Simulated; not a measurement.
# Ba2ZrS4: properties at the relaxed cell, part 2 of 2

The task, for Ba2ZrS4: relax it again with other functionals.

DFT PBE, scalar-relativistic, plane waves, PAW. The steps go on from the part before. Steps at another level of theory say so in their titles or inputs.

**3. The cell under PBE+D3(BJ)**

File input.yaml:

```yaml
crystal:
  lattice:
    - [-2.4963331076, 2.4963331076, 7.904528321]
    - [2.4963331076, -2.4963331076, 7.904528321]
    - [2.4963331076, 2.4963331076, -7.904528321]
  atoms:
    - { symbol: Ba, position: [0.6417063086, 0.6417063086, 0.0] }
    - { symbol: Ba, position: [0.3582936914, 0.3582936914, 0.0] }
    - { symbol: Zr, position: [0.0, 0.0, 0.0] }
    - { symbol: S, position: [0.5, 0.0, 0.5] }
    - { symbol: S, position: [0.0, 0.5, 0.5] }
    - { symbol: S, position: [0.8364755451, 0.8364755451, 0.0] }
    - { symbol: S, position: [0.1635244549, 0.1635244549, 0.0] }
basis:
  ecutwfc: 420
kpoints:
  mp_grid: { grid: [8, 8, 8] }
hamiltonian:
  xc: pbe
  dispersion: d3bj
scf:
  occupations: { method: gaussian, width: 0.02 }
output:
  forces: true
  stress: true
  eigenvalues: true
relax:
  adjacent_minimum: "off"
  f_tol: 0.005
  max_steps: 50
  cell: { stress_tol: 0.05 }
```

On the command line:

```sh
$ dft run input.yaml --threads 2 --pin off --max-ram 5120MiB --backend cpu --events-out ev --progress --plain --runs-dir out
```

Output:

```text
Warning: RAYON_NUM_THREADS=2 ignored (pool sized by the plan → 2); use --threads N
basis.fft_grid_basis auto: the FFT boxes are laid along the combinations [[1, 0, 1], [0, 1, 1], [0, 0, 1]] of the cell's own vectors, 4.993, 4.993 and 8.657 Å long. The dense box has 36×36×60 points. Along the cell's own vectors, as sized, it would have 60×60×60, 2.78 times as many. Of the 16 symmetry operations that the crystal satisfies within crystal.symmetry.tolerance (time reversal apart; of a slab, those that keep its plane) the dense box along the cell's own vectors carries 16, and the one as laid loses 12 of those. basis.fft_grid_basis: typed keeps the cell's own vectors: state it where this run's energies or levels are differenced outside the engine with another run's, or held beside a run that keeps those vectors.
Engine: dft, aarch64-unknown-linux-gnu
Pseudopotentials: kind: paw
Pseudopotential: Ba, paw, valence charge 10, recommended cutoff 420 eV (normal), Ba.paw
Pseudopotential: Zr, paw, valence charge 12, recommended cutoff 420 eV (normal), Zr.paw
Pseudopotential: S, paw, valence charge 6, recommended cutoff 420 eV (normal), S.paw
Functional definition: PBE
  parameter kappa = 0.804
  parameter beta = 0.06672455060314922
  exchange = pbe_x(kappa = kappa, mu = beta*pi^2/3)
  correlation = pbe_c(beta = beta)
Crystal: 7 atoms, lattice volume = 197.034 Å³
Basis set: ecut = 420 eV, 3879 PW (Γ), FFT grids on a1+a3, a2+a3, a3, exchange–correlation on 72×72×120 points (8 copies of the dense FFT grid, shifted against one another)
Bands: 35, of which v1, the nominal top of the filled ones, is band 28 counted from 1 (27 counted from 0)
Symmetry: 16 space group operations
Space group: I4/mmm (ITA 139), of the structure as read, at distance tolerance 5.8e-5 Å
k-points: 59 of 512
Non-local potential: Ba, projectors of the file, l = 0: 3, l = 1: 2, l = 2: 2, l = 3: 2
Non-local potential: Zr, projectors of the file, l = 0: 3, l = 1: 2, l = 2: 2, l = 3: 2
Non-local potential: S, projectors of the file, l = 0: 2, l = 1: 2, l = 2: 2
PAW form: soft (Blöchl's): semilocal exchange-correlation on the pseudo side does not see the compensation charge
PAW one-centre angular grid: Ba, 194 points (default); XC on 64 Gauss nodes
PAW one-centre angular grid: Zr, 590 points (default); XC on 64 Gauss nodes
PAW one-centre angular grid: S, 110 points (default); XC on 64 Gauss nodes
Initial density: superposition of atomic densities (neutral atoms: chi_scale 0, normalization atom), corrected by the library's trained network
Initial wavefunctions: pseudopotential atomic-orbital guess
Functional: x = pbe(κ = 0.804, μ = 0.2195149727645171), c = pbe(β = 0.06672455060314922)
SCF iter   1: F=—  HF=-19706.925504 eV  |F-HF|=—  |Δ(HF+E_count)|=         —  Δρ=1.14e-3  dr2=3.88e-3  ethr=1.77e-3  ⟨swp⟩=10.0  Hψ=11632  notcnv=0
preconditioner: auto → Resta (q_TF=auto, 2.212 Å⁻¹)  ε∞=4.2  [insulator: Δε(μ)=0.641 eV  Ē_g=9.820 eV  σ=0.020 eV  W_gap=1.00  n_scr=32 (ndim 8)  ℏωp=17.5 eV  f_vac=0.020  D(μ)=0.00/eV (n_scr^D=0)  ε∞_Penn≈4.2]
SCF iter   2: F=—  HF=-19706.926109 eV  |F-HF|=—  |Δ(HF+E_count)|=   6.05e-4  Δρ=6.32e-4  dr2=9.62e-4  ethr=6.94e-6  ⟨swp⟩=2.3  Hψ=4434  notcnv=0  defer=136
SCF iter   3: F=—  HF=-19706.926324 eV  |F-HF|=—  |Δ(HF+E_count)|=   2.15e-4  Δρ=2.57e-4  dr2=1.26e-4  ethr=1.72e-6  ⟨swp⟩=2.5  Hψ=2874  notcnv=0  defer=136
SCF iter   4: F=—  HF=-19706.926409 eV  |F-HF|=—  |Δ(HF+E_count)|=   8.54e-5  Δρ=5.83e-5  dr2=9.31e-6  ethr=2.25e-7  ⟨swp⟩=2.0  Hψ=3203  notcnv=0  defer=136
SCF iter   5: F=—  HF=-19706.926653 eV  |F-HF|=—  |Δ(HF+E_count)|=   2.44e-4  Δρ=1.38e-5  dr2=7.09e-7  ethr=1.66e-8  ⟨swp⟩=2.0  Hψ=3541  notcnv=0  defer=136
SCF iter   6: F=—  HF=-19706.926653 eV  |F-HF|=—  |Δ(HF+E_count)|=   4.65e-7  Δρ=7.42e-6  dr2=3.24e-7  ethr=1.79e-10  ⟨swp⟩=11.2  Hψ=11820  notcnv=0
SCF iter   7: F=-19706.926653 eV  HF=-19706.926653 eV  |F-HF|=1.05e-8  |Δ(HF+E_count)|=   6.16e-9  Δρ=2.29e-6  dr2=1.76e-8  ethr=1.79e-10  ⟨swp⟩=3.0  Hψ=8041  notcnv=0
SCF 1 converged in 7 iterations: F = -19706.926653 eV  dr2 = 1.76e-8
relax step   1: F+E_penalty+E_count = -19706.92665342 eV  Δ(F+E_penalty+E_count) = +0.000e0 eV  max|allowed force component| = 2.913e-2 eV/Å  Δτ_max = 0.0000 Å  P = -1.726 GPa  Ω = 197.034 Å³  (7 SCF iters, dr2 threshold 1.00e-7 eV, accepted)
Crystal: 7 atoms, lattice volume = 189.114 Å³
Basis set: ecut = 420 eV, 3727 PW (Γ), FFT grids on a1+a3, a2+a3, a3, exchange–correlation on 72×72×120 points (8 copies of the dense FFT grid, shifted against one another)
Initial density: handed on by an earlier stage of this run
Initial wavefunctions: those handed on with the density
iter 1 solved again at ethr=1.10e-5 eV; its pass at ethr=3.10e-3 eV (dr2=6.17e-3 eV) is discarded
SCF iter   1: F=—  HF=-19706.956306 eV  |F-HF|=—  |Δ(HF+E_count)|=         —  Δρ=1.52e-3  dr2=6.64e-3  ethr=1.10e-5  ⟨swp⟩=2.6  Hψ=12992  notcnv=0
preconditioner: auto → Resta (q_TF=auto, 2.227 Å⁻¹)  ε∞=4.3  [insulator: Δε(μ)=0.523 eV  Ē_g=9.903 eV  σ=0.020 eV  W_gap=1.00  n_scr=32 (ndim 8)  ℏωp=17.9 eV  f_vac=0.011  D(μ)=0.00/eV (n_scr^D=0)  ε∞_Penn≈4.3]
SCF iter   2: F=—  HF=-19706.954918 eV  |F-HF|=—  |Δ(HF+E_count)|=   1.39e-3  Δρ=8.13e-4  dr2=1.80e-3  ethr=1.10e-5  ⟨swp⟩=2.1  Hψ=2995  notcnv=0
SCF iter   3: F=—  HF=-19706.954743 eV  |F-HF|=—  |Δ(HF+E_count)|=   1.75e-4  Δρ=2.67e-4  dr2=2.50e-4  ethr=3.22e-6  ⟨swp⟩=2.4  Hψ=3350  notcnv=0
SCF iter   4: F=—  HF=-19706.954981 eV  |F-HF|=—  |Δ(HF+E_count)|=   2.38e-4  Δρ=9.41e-5  dr2=2.21e-5  ethr=4.47e-7  ⟨swp⟩=2.6  Hψ=3776  notcnv=0
SCF iter   5: F=—  HF=-19706.955005 eV  |F-HF|=—  |Δ(HF+E_count)|=   2.39e-5  Δρ=2.08e-5  dr2=2.27e-6  ethr=3.95e-8  ⟨swp⟩=2.1  Hψ=3306  notcnv=0
SCF iter   6: F=-19706.955008 eV  HF=-19706.955008 eV  |F-HF|=2.45e-7  |Δ(HF+E_count)|=   2.55e-6  Δρ=7.56e-6  dr2=1.65e-7  ethr=1.25e-9  ⟨swp⟩=7.6  Hψ=9600  notcnv=0
SCF 2 converged in 6 iterations: F = -19706.955008 eV  dr2 = 1.65e-7
relax step   2: F+E_penalty+E_count = -19706.95500791 eV  Δ(F+E_penalty+E_count) = -2.835e-2 eV  max|allowed force component| = 1.596e-2 eV/Å  Δτ_max = 0.0169 Å  P = +0.664 GPa  Ω = 189.114 Å³  energy of the carried Pulay correction = +3.750e-4 eV  (6 SCF iters, dr2 threshold 7.00e-7 eV, accepted)
Crystal: 7 atoms, lattice volume = 191.262 Å³
Basis set: ecut = 420 eV, 3751 PW (Γ), FFT grids on a1+a3, a2+a3, a3, exchange–correlation on 72×72×120 points (8 copies of the dense FFT grid, shifted against one another)
iter 1 solved again at ethr=1.26e-6 eV; its pass at ethr=3.10e-3 eV (dr2=7.06e-4 eV) is discarded
SCF iter   1: F=—  HF=-19706.959064 eV  |F-HF|=—  |Δ(HF+E_count)|=         —  Δρ=4.43e-4  dr2=6.34e-4  ethr=1.26e-6  ⟨swp⟩=2.1  Hψ=11206  notcnv=0
preconditioner: auto → Resta (q_TF=auto, 2.223 Å⁻¹)  ε∞=4.2  [insulator: Δε(μ)=0.582 eV  Ē_g=9.890 eV  σ=0.020 eV  W_gap=1.00  n_scr=32 (ndim 8)  ℏωp=17.8 eV  f_vac=0.017  D(μ)=0.00/eV (n_scr^D=0)  ε∞_Penn≈4.2]
SCF iter   2: F=—  HF=-19706.959141 eV  |F-HF|=—  |Δ(HF+E_count)|=   7.76e-5  Δρ=2.41e-4  dr2=1.75e-4  ethr=1.13e-6  ⟨swp⟩=2.3  Hψ=2823  notcnv=0
SCF iter   3: F=—  HF=-19706.959120 eV  |F-HF|=—  |Δ(HF+E_count)|=   2.09e-5  Δρ=7.02e-5  dr2=1.86e-5  ethr=3.12e-7  ⟨swp⟩=2.2  Hψ=3202  notcnv=0
SCF iter   4: F=—  HF=-19706.959123 eV  |F-HF|=—  |Δ(HF+E_count)|=   2.23e-6  Δρ=2.80e-5  dr2=2.32e-6  ethr=3.33e-8  ⟨swp⟩=2.6  Hψ=3620  notcnv=0
SCF iter   5: F=-19706.959125 eV  HF=-19706.959124 eV  |F-HF|=2.05e-7  |Δ(HF+E_count)|=   1.82e-6  Δρ=7.53e-6  dr2=2.85e-7  ethr=1.25e-9  ⟨swp⟩=7.1  Hψ=9334  notcnv=0
SCF 3 converged in 5 iterations: F = -19706.959125 eV  dr2 = 2.85e-7
relax step   3: F+E_penalty+E_count = -19706.95912460 eV  Δ(F+E_penalty+E_count) = -4.117e-3 eV  max|allowed force component| = 6.255e-3 eV/Å  Δτ_max = 0.0052 Å  P = -0.035 GPa  Ω = 191.262 Å³  energy of the carried Pulay correction = +2.717e-4 eV  (5 SCF iters, dr2 threshold 7.00e-7 eV, accepted)
Crystal: 7 atoms, lattice volume = 191.161 Å³
iter 1 solved again at ethr=4.48e-8 eV; its pass at ethr=3.10e-3 eV (dr2=2.51e-5 eV) is discarded
SCF iter   1: F=—  HF=-19706.958946 eV  |F-HF|=—  |Δ(HF+E_count)|=         —  Δρ=6.61e-5  dr2=2.92e-5  ethr=4.48e-8  ⟨swp⟩=3.1  Hψ=10760  notcnv=0
preconditioner: auto → Resta (q_TF=auto, 2.223 Å⁻¹)  ε∞=4.2  [insulator: Δε(μ)=0.577 eV  Ē_g=9.889 eV  σ=0.020 eV  W_gap=1.00  n_scr=32 (ndim 8)  ℏωp=17.8 eV  f_vac=0.016  D(μ)=0.00/eV (n_scr^D=0)  ε∞_Penn≈4.2]
SCF iter   2: F=—  HF=-19706.959022 eV  |F-HF|=—  |Δ(HF+E_count)|=   7.62e-5  Δρ=2.74e-5  dr2=3.51e-6  ethr=4.48e-8  ⟨swp⟩=2.1  Hψ=2615  notcnv=0
SCF iter   3: F=—  HF=-19706.959149 eV  |F-HF|=—  |Δ(HF+E_count)|=   1.27e-4  Δρ=8.04e-6  dr2=3.09e-7  ethr=6.27e-9  ⟨swp⟩=2.0  Hψ=3249  notcnv=0
SCF iter   4: F=—  HF=-19706.959149 eV  |F-HF|=—  |Δ(HF+E_count)|=   5.91e-8  Δρ=2.43e-6  dr2=1.53e-8  ethr=5.51e-10  ⟨swp⟩=2.0  Hψ=3588  notcnv=0
SCF iter   5: F=-19706.959149 eV  HF=-19706.959149 eV  |F-HF|=3.64e-11  |Δ(HF+E_count)|=   1.55e-9  Δρ=8.44e-7  dr2=1.91e-9  ethr=4.37e-12  ⟨swp⟩=5.8  Hψ=8956  notcnv=0
SCF 4 converged in 5 iterations: F = -19706.959149 eV  dr2 = 1.91e-9
relax step   4: F+E_penalty+E_count = -19706.95914889 eV  Δ(F+E_penalty+E_count) = -2.429e-5 eV  max|allowed force component| = 3.389e-3 eV/Å  Δτ_max = 0.0014 Å  P = +0.000 GPa  Ω = 191.161 Å³  energy of the carried Pulay correction = +2.766e-4 eV  (5 SCF iters, dr2 threshold 2.45e-9 eV, accepted)
Initial wavefunctions: pseudopotential atomic-orbital guess (no wavefunctions were taken with the density)
iter 1 solved again at ethr=7.34e-7 eV; its pass at ethr=3.10e-3 eV (dr2=4.11e-4 eV) is discarded
SCF iter   1: F=—  HF=-19706.958670 eV  |F-HF|=—  |Δ(HF+E_count)|=         —  Δρ=1.66e-5  dr2=6.12e-8  ethr=7.34e-7  ⟨swp⟩=3.0  Hψ=17670  notcnv=0
eigensolver tolerance schedule: the retry pair's looser diagonalisation over-reported the residual by 6720.89 of it (diagonalisation noise at an unbounded share of the residual, at the tolerance the schedule requests for it); recorded, not acted on — ethr = c·dr2/N_el stays at c = 1.0e-1
preconditioner: auto → Resta (q_TF=auto, 2.223 Å⁻¹)  ε∞=4.2  [insulator: Δε(μ)=0.576 eV  Ē_g=9.889 eV  σ=0.020 eV  W_gap=1.00  n_scr=32 (ndim 8)  ℏωp=17.8 eV  f_vac=0.016  D(μ)=0.00/eV (n_scr^D=0)  ε∞_Penn≈4.2]
SCF iter   2: F=—  HF=-19706.958879 eV  |F-HF|=—  |Δ(HF+E_count)|=   2.09e-4  Δρ=8.61e-6  dr2=1.57e-8  ethr=1.09e-10  ⟨swp⟩=3.0  Hψ=4338  notcnv=0
SCF iter   3: F=—  HF=-19706.958879 eV  |F-HF|=—  |Δ(HF+E_count)|=   6.14e-8  Δρ=1.07e-6  dr2=1.88e-9  ethr=2.80e-11  ⟨swp⟩=2.0  Hψ=3699  notcnv=0
SCF iter   4: F=—  HF=-19706.958879 eV  |F-HF|=—  |Δ(HF+E_count)|=  2.40e-10  Δρ=2.75e-7  dr2=9.16e-11  ethr=3.35e-12  ⟨swp⟩=2.0  Hψ=2695  notcnv=0
SCF iter   5: F=-19706.958879 eV  HF=-19706.958879 eV  |F-HF|=1.09e-11  |Δ(HF+E_count)|=  1.82e-11  Δρ=1.04e-7  dr2=1.69e-11  ethr=1.00e-12  ⟨swp⟩=5.3  Hψ=8011  notcnv=0
SCF 5 converged in 5 iterations: F = -19706.958879 eV  dr2 = 1.69e-11
relax step   5: F+E_penalty+E_count = -19706.95887937 eV  Δ(F+E_penalty+E_count) = +2.695e-4 eV  max|allowed force component| = 3.457e-3 eV/Å  Δτ_max = 0.0000 Å  P = -0.000 GPa  Ω = 191.161 Å³  stress off target by 1.23e-2 GPa  SCF on the basis re-selected at this cell (its energy is not comparable with the rows above)  (5 SCF iters)
basis re-selected at this cell: Δ(F+E_penalty+E_count) = +2.695e-4 eV, ΔP = -0.000 GPa vs the last step (what re-selecting the basis moved, of the pressure what is left beyond the Pulay correction that the steps carried, after the strain that the cell walked since its last selection, with what the two solves' SCF thresholds leave and, on support functions, any second-order correction that the steps lacked; it is no measure of the basis error at this ecutwfc). This SCF's stress stands 1.23e-2 GPa from its target on what of the cell is left free (relax.cell.stress_tol is 5.00e-2 GPa) and its largest allowed force component is 3.46e-3 eV/Å (relax.f_tol is 5.00e-3 eV/Å): within both
SCF converged after 5 iterations
Free energy (F): -19706.958879 eV
Harris-Foulkes:  -19706.958879 eV  (|F-HF|=1.09e-11)
Internal energy: -19706.958879 eV  (E = F + TS)
E sigma→0 (E₀):  -19706.958879 eV
Fermi energy:    7.275121 eV
--- Per-component energies (eV) ---
  E_band       = -248.713184
  E_kinetic    = 1103.009436
  E_local      = -2279.767462  (includes V_loc(G=0)·N_el)
  E_nonlocal   = 304.320507
  E_hartree    = 806.596460
  E_xc         = -891.748043
  E_vxc        = -818.987785  (∫ρ·V_xc dr)
  E_paw        = -15805.990567  (= ΣΔE_a)
  E_vpaw       = -170.480876  (= ΣTr[D̂ρ^β])
  E_aug_tail   = 0.000025  (compensation charges beyond the density's cutoff)
  E_ewald      = -2941.144020
  E_disp       = -2.235215  (pairwise vdW)
  E_smearing   = -0.000000  (= −TS)
  E_closure    = 0.000000  (closes the sum)
  Σ components = -19706.958879   (vs F -19706.958879, Δ=0.00e0)
--- Forces (eV/Å), atoms counted from 1 ---
  atom   1  Ba     0.00000000    -0.00000000    -0.00219228
  atom   2  Ba     0.00000000     0.00000000     0.00219228
  atom   3  Zr    -0.00000000     0.00000000     0.00000000
  atom   4  S      0.00000000     0.00000000     0.00000000
  atom   5  S      0.00000000     0.00000000    -0.00000000
  atom   6  S      0.00000000     0.00000000    -0.00345712
  atom   7  S     -0.00000000     0.00000000     0.00345712
  max |Σ_I F_I| component: 1.30e-18 eV/Å
--- Stress (GPa, compression-positive) ---
       -0.006275       0.000000       0.000000
        0.000000      -0.006275      -0.000000
       -0.000000      -0.000000       0.012292
  P = ⅓ Tr σ = -0.0001 GPa (-0.001 kbar)
--- Band table (eV; the first three rows and the last of 59) ---
  k-point 0: bands = ["-41.7051", "-19.8448", "-19.8448", "-19.6784", "-19.5864", "-19.5571", "-5.9445", "-4.9000", "-4.7744", "-4.7744", "-4.7629", "-4.7570", "-4.7570", "-4.6285", "-3.3833", "-3.2899", "4.1587", "4.1587", "4.3650", "4.5348", "5.2653", "5.6661", "5.6661", "6.0380", "6.0380", "6.8296", "6.8296", "6.8654", "7.5630", "8.5813", "8.5813", "9.8881", "10.0599", "10.5318", "10.8341"]
  k-point 1: bands = ["-41.7049", "-19.8501", "-19.8487", "-19.6760", "-19.5826", "-19.5589", "-5.8476", "-5.0662", "-4.9844", "-4.9456", "-4.7942", "-4.7418", "-4.4148", "-4.4059", "-3.3087", "-3.2998", "3.7976", "4.1458", "4.1807", "4.6431", "4.8688", "5.2960", "5.6879", "5.8914", "6.0393", "6.3225", "6.6167", "6.8581", "8.2857", "8.6378", "8.8450", "10.4098", "10.5594", "10.9204", "11.2203"]
  k-point 2: bands = ["-41.7047", "-19.8608", "-19.8580", "-19.6715", "-19.5759", "-19.5620", "-5.6101", "-5.2207", "-5.1246", "-5.0595", "-4.8416", "-4.7365", "-4.1471", "-4.1420", "-3.3657", "-3.2319", "3.2093", "3.8672", "3.9784", "4.1136", "4.4766", "4.7609", "5.7588", "5.7754", "5.9460", "6.2229", "6.4037", "6.8044", "9.1617", "9.3007", "9.4915", "11.1704", "11.4161", "11.8406", "11.8408"]
  k-point 58: bands = ["-41.7051", "-19.8448", "-19.8448", "-19.6807", "-19.5754", "-19.5658", "-5.9852", "-5.0813", "-4.8073", "-4.8073", "-4.7231", "-4.7231", "-4.6286", "-4.2491", "-3.6203", "-3.4026", "4.1860", "4.1860", "4.6350", "4.8498", "5.2916", "5.7830", "5.7830", "5.7849", "5.7849", "6.0867", "6.7062", "6.7062", "7.5698", "9.2090", "9.2090", "9.5701", "10.4271", "10.6293", "11.0965"]
--- Relaxed structure (4 steps of the walk, 4 accepted, 1 SCFs on fresh bases) ---
  F+E_penalty+E_count = -19706.95887937 eV   max|allowed force component| = 3.457e-3 eV/Å   (the final SCF, on the basis selected at the relaxed cell)
  cell:  # Å, volume = 191.1610 Å³
    - [-2.470753087978805, 2.470753087978805, 7.828537233585445]
    - [2.470753087978805, -2.470753087978805, 7.828537233585445]
    - [2.470753087978805, 2.470753087978805, -7.828537233585445]
  atoms:
    - { symbol: Ba, position: [0.6417518842456901, 0.6417518842456901, 1.3337834516893122e-33] }
    - { symbol: Ba, position: [0.3582481157543097, 0.3582481157543097, 1.0076751838803658e-33] }
    - { symbol: Zr, position: [-1.9594594180819045e-21, -1.959459418082306e-21, -4.4135244762444324e-34] }
    - { symbol: S, position: [0.5, -1.9594594180819068e-21, 0.5] }
    - { symbol: S, position: [-1.959459418082095e-21, 0.5, 0.5] }
    - { symbol: S, position: [0.8357521222460803, 0.8357521222460803, -6.639817123676804e-34] }
    - { symbol: S, position: [0.16424787775391933, 0.16424787775391933, -7.032014994965949e-34] }
```

Wall time 50 s (2 threads of Arm Neoverse V2, shared host); peak memory 0.68 GiB.

Relaxation path:

| step | energy from step 1 (eV/cell) | largest force component (eV/Å) | pressure (GPa) | volume (Å³) |
| --- | --- | --- | --- | --- |
| 1 | 0.0000 | 0.0291 | -1.73 | 197.03 |
| 2 | -0.0284 | 0.0160 | 0.66 | 189.11 |
| 3 | -0.0325 | 0.0063 | -0.03 | 191.26 |
| 4 | -0.0325 | 0.0034 | 0.00 | 191.16 |
| 5 | -0.0322 | 0.0035 | 0.00 | 191.16 |

Step 1 is the start. Step 5 repeats the geometry before it on a plane-wave basis chosen anew for that cell, so its energy need not be comparable with the rows above.

Lengths and angles in the start's conventional setting:

|  | before | after | change |
| --- | --- | --- | --- |
| a (Å) | 4.993 | 4.942 | -1.0 % |
| b (Å) | 4.993 | 4.942 | -1.0 % |
| c (Å) | 15.809 | 15.657 | -1.0 % |
| volume (Å³/atom) | 28.15 | 27.31 | -3.0 % |
| shortest distance (Å) | 2.496 | 2.471 | -1.0 % |
| space group (0.01 Å) | I4/mmm | I4/mmm | same |

The run keeps the 16 symmetry operations of the start, so it could not have lowered the symmetry.

**4. Changed: mp_grid.grid [4, 4, 4], occupations.method methfessel_paxton, occupations.width 0.1**

File input.yaml:

```yaml
crystal:
  lattice:
    - [-2.470753088, 2.470753088, 7.8285372336]
    - [2.470753088, -2.470753088, 7.8285372336]
    - [2.470753088, 2.470753088, -7.8285372336]
  atoms:
    - { symbol: Ba, position: [0.6417518842, 0.6417518842, 0.0] }
    - { symbol: Ba, position: [0.3582481158, 0.3582481158, 0.0] }
    - { symbol: Zr, position: [0.0, 0.0, 0.0] }
    - { symbol: S, position: [0.5, 0.0, 0.5] }
    - { symbol: S, position: [0.0, 0.5, 0.5] }
    - { symbol: S, position: [0.8357521222, 0.8357521222, 0.0] }
    - { symbol: S, position: [0.1642478778, 0.1642478778, 0.0] }
basis:
  ecutwfc: 420
kpoints:
  mp_grid: { grid: [4, 4, 4] }
hamiltonian:
  xc: pbe
  dispersion: d3bj
scf:
  occupations: { method: methfessel_paxton, width: 0.1 }
output:
  forces: true
  eigenvalues: true
  stress: true
```

On the command line:

```sh
$ dft run input.yaml --threads 2 --pin off --max-ram 5120MiB --backend cpu --events-out ev --progress --plain --runs-dir out
```

Output (excerpt; [...] marks lines left out):

```text
Warning: RAYON_NUM_THREADS=2 ignored (pool sized by the plan → 2); use --threads N
[...]
[... 5 set-up lines as earlier in the session ...]
[...]
Crystal: 7 atoms, lattice volume = 191.161 Å³
Basis set: ecut = 420 eV, 3751 PW (Γ), FFT grids on a1+a3, a2+a3, a3, exchange–correlation on 72×72×120 points (8 copies of the dense FFT grid, shifted against one another)
Bands: 35, of which v1, the nominal top of the filled ones, is band 28 counted from 1 (27 counted from 0)
[... 2 set-up lines as earlier in the session ...]
k-points: 13 of 64
[...]
E sigma→0 (E₀):  -19706.938014 eV
Entropy (-TS):   0.000011 eV (0.002 meV/atom)
Fermi energy:    7.266936 eV
Step filling:    the computed levels leave a gap of 0.5661 eV = 5.7 smearing widths at the electron count; against every level under it full and every level over it empty, smearing changes F+E_penalty+E_count by +6.73e-4 meV and its σ→0 estimate by -2.18e-3 meV
[...]
--- Forces (eV/Å), atoms counted from 1 ---
  atom   1  Ba     0.00000000    -0.00000000    -0.00212422
  atom   2  Ba    -0.00000000     0.00000000     0.00212422
  atom   3  Zr    -0.00000000     0.00000000     0.00000000
  atom   4  S      0.00000000     0.00000000    -0.00000000
  atom   5  S      0.00000000     0.00000000    -0.00000000
  atom   6  S     -0.00000000    -0.00000000    -0.00911674
  atom   7  S      0.00000000    -0.00000000     0.00911674
[...]
--- Stress (GPa, compression-positive) ---
        0.051652       0.000000       0.000000
        0.000000       0.051652      -0.000000
        0.000000      -0.000000       0.027914
  P = ⅓ Tr σ = 0.0437 GPa (0.437 kbar)
--- Band table (eV; the first three rows and the last of 13) ---
[...]
```

Run time: 2.5 s. Hardware: 2 threads of Arm Neoverse V2, shared host; peak memory 0.47 GiB.

| run | ending | energy change | pressure (GPa) | gap (eV) | force (eV/Å) | cycles | time |
| --- | --- | --- | --- | --- | --- | --- | --- |
| step 3 | converged | 0 | 0.0 | 0.58 | 0.00 | - | 50 s |
| variant | converged | +3.0 meV/atom (σ→0) | 0.0 | 0.57 | 0.01 | 6 | 2.5 s |

Changing the k-point mesh and smearing moves the energy by +3.0 meV/atom (σ→0 values). 

**5. One structure, several functionals**

Lengths are those of the vectors of the cell that was run.

| functional | a (Å) | b (Å) | c (Å) | volume (Å³/atom) | against the listed cell | gap on the mesh (eV) |
| --- | --- | --- | --- | --- | --- | --- |
| PBE | 8.657 | 8.657 | 8.657 | 28.15 | -0.3 % | 0.61 |
| LDA | 8.454 | 8.454 | 8.454 | 26.29 | -6.9 % | 0.39 |
| PBE+D3(BJ) | 8.573 | 8.573 | 8.573 | 27.31 | -3.3 % | 0.58 |

**6. Outcome**

This closing draws on all 2 parts.

| quantity | value |
| --- | --- |
| step 4, run with mp_grid.grid [4, 4, 4], occupations.method methfessel_paxton, occupations.width 0.1 (against step 3) | +3.0 meV/atom |

What this shows: The volumes rise in the order LDA, PBE+D3(BJ), PBE, over 7.1 %.
